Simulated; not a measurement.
**Ag, Ag31 defect cell: relaxing cell and atoms, single point and relaxing the atoms**

The task, for Ag, Ag31 defect cell: 3 runs in a chain (relaxing cell and atoms, single point and relaxing the atoms).

Computed with an electronic-structure code (DFT PBEsol, scalar-relativistic, plane waves, PAW, unless a step's input says otherwise).

**Experimental background.**

“Reaction selectivity of homochiral versus heterochiral intermolecular reactions of prochiral terminal alkynes on surfaces”, 2019, pmc:6739358 quotes, for a bulk crystal of Ag: lattice constant a 4.086 Å.

How close the calculation comes is told below.

**1. Starting point**

It takes space group Fm-3m (No. 225, cubic). Conventional cell: a = 4.090 Å, b = 4.090 Å, c = 4.090 Å, α = 90.00°, β = 90.00°, γ = 90.00°. Ag (site symmetry m-3m) is surrounded by 12 Ag at 2.89 Å.

As a file:

```
CELL_PARAMETERS angstrom
0.00000 2.04500 2.04500
2.04500 0.00000 2.04500
2.04500 2.04500 0.00000
ATOMIC_POSITIONS crystal
Ag 0.00000 0.00000 0.00000
```

**2. Relaxing cell and atoms: Ag, no spin**

input.yaml reads:

```yaml
crystal:
  lattice:
    - [0.0, 2.045, 2.045]
    - [2.045, 0.0, 2.045]
    - [2.045, 2.045, 0.0]
  atoms:
    - { symbol: Ag, position: [0.0, 0.0, 0.0] }
scf:
  occupations: { method: gaussian, width: 0.1 }
output:
  forces: true
  stress: true
  eigenvalues: true
  write_density: true
  write_potential: true
  elf: true
  volumetric_format: npy
kpoints:
  mp_grid: { grid: [34, 34, 34] }
hamiltonian:
  xc: pbesol
  pseudopotentials: { kind: paw, paw: { folder: soft_1 } }
relax:
  f_tol: 0.003
  max_steps: 60
  cell: { stress_tol: 0.02 }
```

Run with:

```bash
> dft run input.yaml --threads 8 --pin off --max-ram 16384MiB --backend cpu --events-out ev --progress --plain --runs-dir out
```

Output:

```text
Warning: <dir> the record states the generating functional pbe (its physics header spells it `PBE`), which answers neither for hamiltonian.xc's functional nor for the pbesol family's — results may be inconsistent (PPs are generated against a specific XC)
Warning: RAYON_NUM_THREADS=8 ignored (pool sized by the plan → 8); use --threads N
Engine: dft, x86_64-unknown-linux-gnu
Pseudopotentials: kind: paw
Pseudopotential: Ag, paw, valence charge 19, recommended cutoff 420 eV (normal), <dir>
Functional definition: PBEsol
  exchange = pbesol_x
  correlation = pbesol_c
Crystal: 1 atoms, lattice volume = 17.104 Å³
Basis set: ecut = 420 eV, 331 PW (Γ), exchange–correlation on 40×40×40 points (8 copies of the dense FFT grid, shifted against one another)
Bands: 14, of which v1, the nominal top of the filled ones, is band 10 counted from 1 (9 counted from 0)
Symmetry: 48 space group operations
Space group: Fm-3m (ITA 225), of the structure as read, at distance tolerance 2.6e-5 Å
k-points: 1059 of 39304
Non-local potential: Ag, projectors of the file, l = 0: 3, l = 1: 2, l = 2: 2, l = 3: 1
PAW form: soft (Blöchl's): semilocal exchange-correlation on the pseudo side does not see the compensation charge
PAW frozen core: Ag, regenerated for the run's functional, and the local potential with it (the file was generated under x = pbe(κ = 0.804, μ = 0.2195149727645171), c = pbe(β = 0.06672455060314922))
PAW one-centre angular grid: Ag, 590 points (default); XC on 64 Gauss nodes
Initial density: superposition of atomic densities (chi_scale 0.1, normalization cell)
Initial wavefunctions: pseudopotential atomic-orbital guess
Functional: x = pbesol(κ = 0.804, μ = 0.12345679012345678), c = pbesol(β = 0.046)
SCF iter   1: F=—  HF=-7522.636818 eV  |F-HF|=—  |Δ(HF+E_count)|=         —  Δρ=8.15e-2  dr2=1.20e0  ethr=3.10e-3  ⟨swp⟩=4.7  Hψ=73479  notcnv=0
preconditioner: auto → none  [metal: Δε(μ)=0.033 eV  Ē_g=15.491 eV  σ=0.100 eV  W_gap=0.19  n_scr=8 (ndim 8)  ℏωp=29.8 eV  f_vac=0.000  D(μ)=0.25/eV (n_scr^D=0)  sad-step TF]
SCF iter   2: F=—  HF=-7522.341169 eV  |F-HF|=—  |Δ(HF+E_count)|=   2.96e-1  Δρ=2.73e-2  dr2=1.37e-1  ethr=3.10e-3  ⟨swp⟩=2.7  Hψ=32593  notcnv=0  defer=422
SCF iter   3: F=—  HF=-7522.300176 eV  |F-HF|=—  |Δ(HF+E_count)|=   4.10e-2  Δρ=6.69e-3  dr2=4.58e-3  ethr=7.23e-4  ⟨swp⟩=2.6  Hψ=23647  notcnv=0  defer=422
SCF iter   4: F=—  HF=-7522.300676 eV  |F-HF|=—  |Δ(HF+E_count)|=   5.00e-4  Δρ=1.53e-3  dr2=3.27e-4  ethr=2.41e-5  ⟨swp⟩=2.6  Hψ=27183  notcnv=0  defer=422
SCF iter   5: F=—  HF=-7522.300664 eV  |F-HF|=—  |Δ(HF+E_count)|=   1.18e-5  Δρ=3.10e-5  dr2=4.08e-8  ethr=1.72e-6  ⟨swp⟩=2.6  Hψ=23814  notcnv=0  defer=422
SCF iter   6: F=—  HF=-7522.300662 eV  |F-HF|=—  |Δ(HF+E_count)|=   1.36e-6  Δρ=8.30e-6  dr2=1.21e-8  ethr=2.14e-10  ⟨swp⟩=8.8  Hψ=87658  notcnv=0
SCF iter   7: F=-7522.300662 eV  HF=-7522.300662 eV  |F-HF|=2.73e-11  |Δ(HF+E_count)|=   1.71e-9  Δρ=5.51e-7  dr2=4.86e-11  ethr=6.37e-11  ⟨swp⟩=4.1  Hψ=68842  notcnv=0
SCF 1 converged in 7 iterations: F = -7522.300662 eV  dr2 = 4.86e-11
relax step   1: F+E_penalty+E_count = -7522.30066237 eV  Δ(F+E_penalty+E_count) = +0.000e0 eV  max|allowed force component| = 0.000e0 eV/Å  Δτ_max = 0.0000 Å  P = -2.939 GPa  Ω = 17.104 Å³  (7 SCF iters, dr2 threshold 1.00e-7 eV, accepted)
Crystal: 1 atoms, lattice volume = 16.276 Å³
Initial density: handed on by an earlier stage of this run
Initial wavefunctions: those handed on with the density
iter 1 solved again at ethr=2.62e-5 eV; its pass at ethr=3.10e-3 eV (dr2=4.98e-3 eV) is discarded
SCF iter   1: F=—  HF=-7522.303424 eV  |F-HF|=—  |Δ(HF+E_count)|=         —  Δρ=5.33e-3  dr2=5.05e-3  ethr=2.62e-5  ⟨swp⟩=1.0  Hψ=101134  notcnv=0
preconditioner: auto → none  [metal: Δε(μ)=0.002 eV  Ē_g=16.599 eV  σ=0.100 eV  W_gap=0.01  n_scr=8 (ndim 8)  ℏωp=30.5 eV  f_vac=0.000  D(μ)=0.28/eV (n_scr^D=0)]
SCF iter   2: F=—  HF=-7522.302251 eV  |F-HF|=—  |Δ(HF+E_count)|=   1.17e-3  Δρ=3.07e-3  dr2=8.28e-4  ethr=2.62e-5  ⟨swp⟩=2.1  Hψ=20985  notcnv=0
SCF iter   3: F=—  HF=-7522.302002 eV  |F-HF|=—  |Δ(HF+E_count)|=   2.49e-4  Δρ=8.21e-4  dr2=5.22e-5  ethr=4.36e-6  ⟨swp⟩=2.4  Hψ=22824  notcnv=0
SCF iter   4: F=—  HF=-7522.301971 eV  |F-HF|=—  |Δ(HF+E_count)|=   3.07e-5  Δρ=7.53e-5  dr2=3.39e-7  ethr=2.75e-7  ⟨swp⟩=1.8  Hψ=20698  notcnv=0
SCF iter   5: F=-7522.301971 eV  HF=-7522.301971 eV  |F-HF|=9.61e-10  |Δ(HF+E_count)|=   1.93e-7  Δρ=4.68e-6  dr2=1.64e-9  ethr=5.26e-10  ⟨swp⟩=7.1  Hψ=89399  notcnv=0
SCF 2 converged in 5 iterations: F = -7522.301971 eV  dr2 = 1.64e-9
relax step   2: F+E_penalty+E_count = -7522.30197130 eV  Δ(F+E_penalty+E_count) = -1.309e-3 eV  max|allowed force component| = 0.000e0 eV/Å  Δτ_max = 0.0000 Å  P = +2.896 GPa  Ω = 16.276 Å³  energy of the carried Pulay correction = +3.414e-4 eV  (5 SCF iters, dr2 threshold 1.00e-7 eV, accepted)
Crystal: 1 atoms, lattice volume = 16.677 Å³
iter 1 solved again at ethr=6.18e-6 eV; its pass at ethr=3.10e-3 eV (dr2=1.17e-3 eV) is discarded
SCF iter   1: F=—  HF=-7522.305459 eV  |F-HF|=—  |Δ(HF+E_count)|=         —  Δρ=2.61e-3  dr2=1.26e-3  ethr=6.18e-6  ⟨swp⟩=1.5  Hψ=100456  notcnv=0
preconditioner: auto → none  [metal: Δε(μ)=0.021 eV  Ē_g=16.412 eV  σ=0.100 eV  W_gap=0.12  n_scr=8 (ndim 8)  ℏωp=30.2 eV  f_vac=0.000  D(μ)=0.31/eV (n_scr^D=0)]
SCF iter   2: F=—  HF=-7522.305175 eV  |F-HF|=—  |Δ(HF+E_count)|=   2.84e-4  Δρ=1.54e-3  dr2=2.16e-4  ethr=6.18e-6  ⟨swp⟩=2.1  Hψ=21045  notcnv=0
SCF iter   3: F=—  HF=-7522.305103 eV  |F-HF|=—  |Δ(HF+E_count)|=   7.29e-5  Δρ=4.12e-4  dr2=1.39e-5  ethr=1.14e-6  ⟨swp⟩=2.4  Hψ=22989  notcnv=0
SCF iter   4: F=—  HF=-7522.305103 eV  |F-HF|=—  |Δ(HF+E_count)|=   3.57e-7  Δρ=4.13e-5  dr2=1.09e-7  ethr=7.34e-8  ⟨swp⟩=1.7  Hψ=20192  notcnv=0
SCF iter   5: F=-7522.305103 eV  HF=-7522.305103 eV  |F-HF|=3.60e-10  |Δ(HF+E_count)|=   4.81e-8  Δρ=2.08e-6  dr2=1.66e-10  ethr=5.26e-10  ⟨swp⟩=6.5  Hψ=74329  notcnv=0
SCF 3 converged in 5 iterations: F = -7522.305103 eV  dr2 = 1.66e-10
relax step   3: F+E_penalty+E_count = -7522.30510293 eV  Δ(F+E_penalty+E_count) = -3.132e-3 eV  max|allowed force component| = 0.000e0 eV/Å  Δτ_max = 0.0000 Å  P = -0.176 GPa  Ω = 16.677 Å³  energy of the carried Pulay correction = +1.741e-4 eV  (5 SCF iters, dr2 threshold 1.00e-7 eV, accepted)
Crystal: 1 atoms, lattice volume = 16.652 Å³
iter 1 solved again at ethr=1.83e-8 eV; its pass at ethr=3.10e-3 eV (dr2=3.48e-6 eV) is discarded
SCF iter   1: F=—  HF=-7522.305128 eV  |F-HF|=—  |Δ(HF+E_count)|=         —  Δρ=1.58e-4  dr2=4.61e-6  ethr=1.83e-8  ⟨swp⟩=2.0  Hψ=97499  notcnv=0
preconditioner: auto → none  [metal: Δε(μ)=0.022 eV  Ē_g=16.403 eV  σ=0.100 eV  W_gap=0.12  n_scr=8 (ndim 8)  ℏωp=30.2 eV  f_vac=0.000  D(μ)=0.31/eV (n_scr^D=0)]
SCF iter   2: F=—  HF=-7522.305127 eV  |F-HF|=—  |Δ(HF+E_count)|=   7.02e-7  Δρ=9.28e-5  dr2=7.83e-7  ethr=1.83e-8  ⟨swp⟩=2.1  Hψ=21074  notcnv=0
SCF iter   3: F=-7522.305127 eV  HF=-7522.305127 eV  |F-HF|=1.30e-8  |Δ(HF+E_count)|=   2.53e-7  Δρ=2.44e-5  dr2=4.89e-8  ethr=4.07e-10  ⟨swp⟩=5.0  Hψ=79893  notcnv=0
SCF 4 converged in 3 iterations: F = -7522.305127 eV  dr2 = 4.89e-8
relax step   4: F+E_penalty+E_count = -7522.30512665 eV  Δ(F+E_penalty+E_count) = -2.371e-5 eV  max|allowed force component| = 0.000e0 eV/Å  Δτ_max = 0.0000 Å  P = -0.003 GPa  Ω = 16.652 Å³  energy of the carried Pulay correction = +1.842e-4 eV  (3 SCF iters, dr2 threshold 7.74e-8 eV, accepted)
Initial wavefunctions: pseudopotential atomic-orbital guess (no wavefunctions were taken with the density)
iter 1 solved again at ethr=4.76e-7 eV; its pass at ethr=3.10e-3 eV (dr2=9.04e-5 eV) is discarded
SCF iter   1: F=—  HF=-7522.304927 eV  |F-HF|=—  |Δ(HF+E_count)|=         —  Δρ=7.08e-5  dr2=1.86e-7  ethr=4.76e-7  ⟨swp⟩=2.1  Hψ=107316  notcnv=0
preconditioner: auto → none  [metal: Δε(μ)=0.022 eV  Ē_g=16.404 eV  σ=0.100 eV  W_gap=0.12  n_scr=8 (ndim 8)  ℏωp=30.2 eV  f_vac=0.000  D(μ)=0.31/eV (n_scr^D=0)]
SCF iter   2: F=—  HF=-7522.304926 eV  |F-HF|=—  |Δ(HF+E_count)|=   1.56e-6  Δρ=3.03e-5  dr2=5.76e-8  ethr=9.80e-10  ⟨swp⟩=2.0  Hψ=24903  notcnv=0
SCF iter   3: F=—  HF=-7522.304926 eV  |F-HF|=—  |Δ(HF+E_count)|=   1.71e-9  Δρ=1.52e-5  dr2=2.03e-8  ethr=3.03e-10  ⟨swp⟩=2.0  Hψ=20152  notcnv=0
SCF iter   4: F=—  HF=-7522.304926 eV  |F-HF|=—  |Δ(HF+E_count)|=   5.73e-9  Δρ=1.47e-6  dr2=5.64e-11  ethr=1.07e-10  ⟨swp⟩=2.5  Hψ=23487  notcnv=0
SCF iter   5: F=—  HF=-7522.304926 eV  |F-HF|=—  |Δ(HF+E_count)|=  1.56e-10  Δρ=2.36e-7  dr2=3.06e-12  ethr=1.00e-12  ⟨swp⟩=1.8  Hψ=19778  notcnv=0
SCF iter   6: F=-7522.304926 eV  HF=-7522.304926 eV  |F-HF|=0.00e0  |Δ(HF+E_count)|=  1.82e-12  Δρ=2.35e-8  dr2=1.31e-14  ethr=1.00e-12  ⟨swp⟩=4.0  Hψ=46247  notcnv=0
SCF 5 converged in 6 iterations: F = -7522.304926 eV  dr2 = 1.31e-14
relax step   5: F+E_penalty+E_count = -7522.30492565 eV  Δ(F+E_penalty+E_count) = +2.010e-4 eV  max|allowed force component| = 0.000e0 eV/Å  Δτ_max = 0.0000 Å  P = +0.007 GPa  Ω = 16.652 Å³  stress off target by 7.06e-3 GPa  SCF on the basis re-selected at this cell (its energy is not comparable with the rows above)  (6 SCF iters)
basis re-selected at this cell: Δ(F+E_penalty+E_count) = +2.010e-4 eV, ΔP = +0.010 GPa vs the last step (what re-selecting the basis moved, of the pressure what is left beyond the Pulay correction that the steps carried, after the strain that the cell walked since its last selection, with what the two solves' SCF thresholds leave and, on support functions, any second-order correction that the steps lacked; it is no measure of the basis error at this ecutwfc). This SCF's stress stands 7.06e-3 GPa from its target on what of the cell is left free (relax.cell.stress_tol is 2.00e-2 GPa) and its largest allowed force component is 0.00e0 eV/Å (relax.f_tol is 3.00e-3 eV/Å): within both
SCF converged after 6 iterations
Free energy (F): -7522.304926 eV
Harris-Foulkes:  -7522.304926 eV  (|F-HF|=0.00e0)
Internal energy: -7522.303388 eV  (E = F + TS)
E sigma→0 (E₀):  -7522.304157 eV
Entropy (-TS):   -0.001537 eV (-1.537 meV/atom)
Fermi energy:    17.633183 eV
--- Per-component energies (eV) ---
  E_band       = -230.015035
  E_kinetic    = 467.621333
  E_local      = -2046.787231  (includes V_loc(G=0)·N_el)
  E_nonlocal   = 34.490059
  E_hartree    = 1007.577863
  E_xc         = -158.193197
  E_vxc        = -201.070810  (∫ρ·V_xc dr)
  E_paw        = -3887.587863  (= ΣΔE_a)
  E_vpaw       = -499.424467  (= ΣTr[D̂ρ^β])
  E_aug_tail   = 0.000352  (compensation charges beyond the density's cutoff)
  E_ewald      = -2939.747444
  E_core_change = 0.322740  (= ΣΔE_core)
  E_smearing   = -0.001537  (= −TS)
  E_closure    = 0.000000  (closes the sum)
  Σ components = -7522.304926   (vs F -7522.304926, Δ=0.00e0)
--- Forces (eV/Å), atoms counted from 1 ---
  atom   1  Ag    -0.00000000     0.00000000    -0.00000000
  max |Σ_I F_I| component: 4.11e-32 eV/Å
--- Stress (GPa, compression-positive) ---
        0.007056       0.000000       0.000000
       -0.000000       0.007056      -0.000000
        0.000000       0.000000       0.007056
  P = ⅓ Tr σ = 0.0071 GPa (0.071 kbar)
--- Band table (eV; the first three rows and the last of 1059) ---
  k-point 0: bands = ["-74.3330", "-37.7284", "-37.7284", "-37.7284", "9.5684", "12.7506", "12.7506", "12.7506", "13.8475", "13.8475", "33.4728", "37.1642", "37.1642", "37.1642"]
  k-point 1: bands = ["-74.3329", "-37.7300", "-37.7286", "-37.7286", "9.5963", "12.7435", "12.7587", "12.7587", "13.8442", "13.8442", "33.4847", "36.9097", "37.1792", "37.1792"]
  k-point 2: bands = ["-74.3324", "-37.7346", "-37.7293", "-37.7293", "9.6792", "12.7235", "12.7823", "12.7823", "13.8351", "13.8351", "33.5081", "36.2743", "37.2226", "37.2226"]
  k-point 1058: bands = ["-74.3071", "-37.8543", "-37.8448", "-37.7989", "11.7937", "12.3059", "12.5973", "13.8571", "14.9039", "23.2260", "23.9642", "24.6868", "25.9064", "39.7906"]
--- Relaxed structure (4 steps of the walk, 4 accepted, 1 SCFs on fresh bases) ---
  F+E_penalty+E_count = -7522.30492565 eV   max|allowed force component| = 0.000e0 eV/Å   (the final SCF, on the basis selected at the relaxed cell)
  cell:  # Å, volume = 16.6524 Å³
    - [-2.993531074048646e-34, 2.02682038851654, 2.02682038851654]
    - [2.02682038851654, 2.3247634947311e-34, 2.02682038851654]
    - [2.02682038851654, 2.02682038851654, -6.369215041119489e-35]
  atoms:
    - { symbol: Ag, position: [0.0, 0.0, 0.0] }
```

It took 6.5 s on 8 threads of Intel Xeon 6975P-C (Granite Rapids), shared host; peak memory 0.64 GiB.

Step by step:

| step | energy from step 1 (eV/cell) | largest force component (eV/Å) | pressure (GPa) | volume (Å³) |
| --- | --- | --- | --- | --- |
| 1 | 0.0000 | 0.0000 | -2.94 | 17.10 |
| 2 | -0.0013 | 0.0000 | 2.90 | 16.28 |
| 3 | -0.0044 | 0.0000 | -0.18 | 16.68 |
| 4 | -0.0045 | 0.0000 | 0.00 | 16.65 |
| 5 | -0.0043 | 0.0000 | 0.01 | 16.65 |

Step 1 is the start. Step 5 repeats the geometry before it on a plane-wave basis chosen anew for that cell, so its energy need not be comparable with the rows above.

Lengths and angles in the start's conventional setting:

|  | before | after | change |
| --- | --- | --- | --- |
| a (Å) | 4.090 | 4.054 | -0.9 % |
| b (Å) | 4.090 | 4.054 | -0.9 % |
| c (Å) | 4.090 | 4.054 | -0.9 % |
| volume (Å³/atom) | 17.10 | 16.65 | -2.6 % |
| shortest distance (Å) | 2.892 | 2.866 | -0.9 % |
| space group (0.01 Å) | Fm-3m | Fm-3m | same |

Forces and stress were held to the start's 48 operations: a distortion of lower symmetry was not tested.

The maps below are laid out on this run's own conventional cell (a, b, c = 4.054, 4.054, 4.054 Å).

Density in a lattice plane of the grid's cell (edges 4.05 and 4.05 Å, at 0.000 of the third edge), which holds Ag.

Ten even steps from ' ' (0.10 e/Å³) to '@' (23.23 e/Å³):
```
%%##++--..                              ..--++##
++==--..                                  ..--==
::::..                                      ..::
                                                
                                                
                                                
                    ..::::::..                  
                  ..--==++==--..                
                ..--++##%%##++--..              
                ..--**%%@@%%**--..              
                ..--++##%%##++--..              
                  ..--==++==--..                
                    ..::::::..                  
                                                
                                                
                                                
::::..                                      ..::
++==--..                                  ..--==
%%##++--..                              ..--++##
@@%%**--..                              ..--**%%
```
Columns run along the first of these edges and rows up along the second, over one cell in 24 and 20 even steps from the bottom left corner. Atoms in the plane (fractional): Ag at (0.00, 0.00), Ag at (0.50, 0.50).

ELF in the same plane.

Ten even steps from '0' (0.17) to '9' (0.88):
```
876432100000000000123467
654431000000000000013445
443321000000000000012334
322100000000000000000122
110000000001110000000001
000000000122322100000000
000000012334443321000000
000000013445654431000000
000000123467876432100000
000000124568986542100000
000000123467876432100000
000000013445654431000000
000000012334443321000000
000000000122322100000000
110000000001110000000001
322100000000000000000122
443321000000000000012334
654431000000000000013445
876432100000000000123467
986542100000000000124568
```
Columns run along the first of these edges and rows up along the second, over one cell in 24 and 20 even steps from the bottom left corner. Atoms in the plane (fractional): Ag at (0.00, 0.00), Ag at (0.50, 0.50).

Both are smooth fields of the valence electrons: close to the nuclei they are not physical.

(Continued in part 2 of 2.)
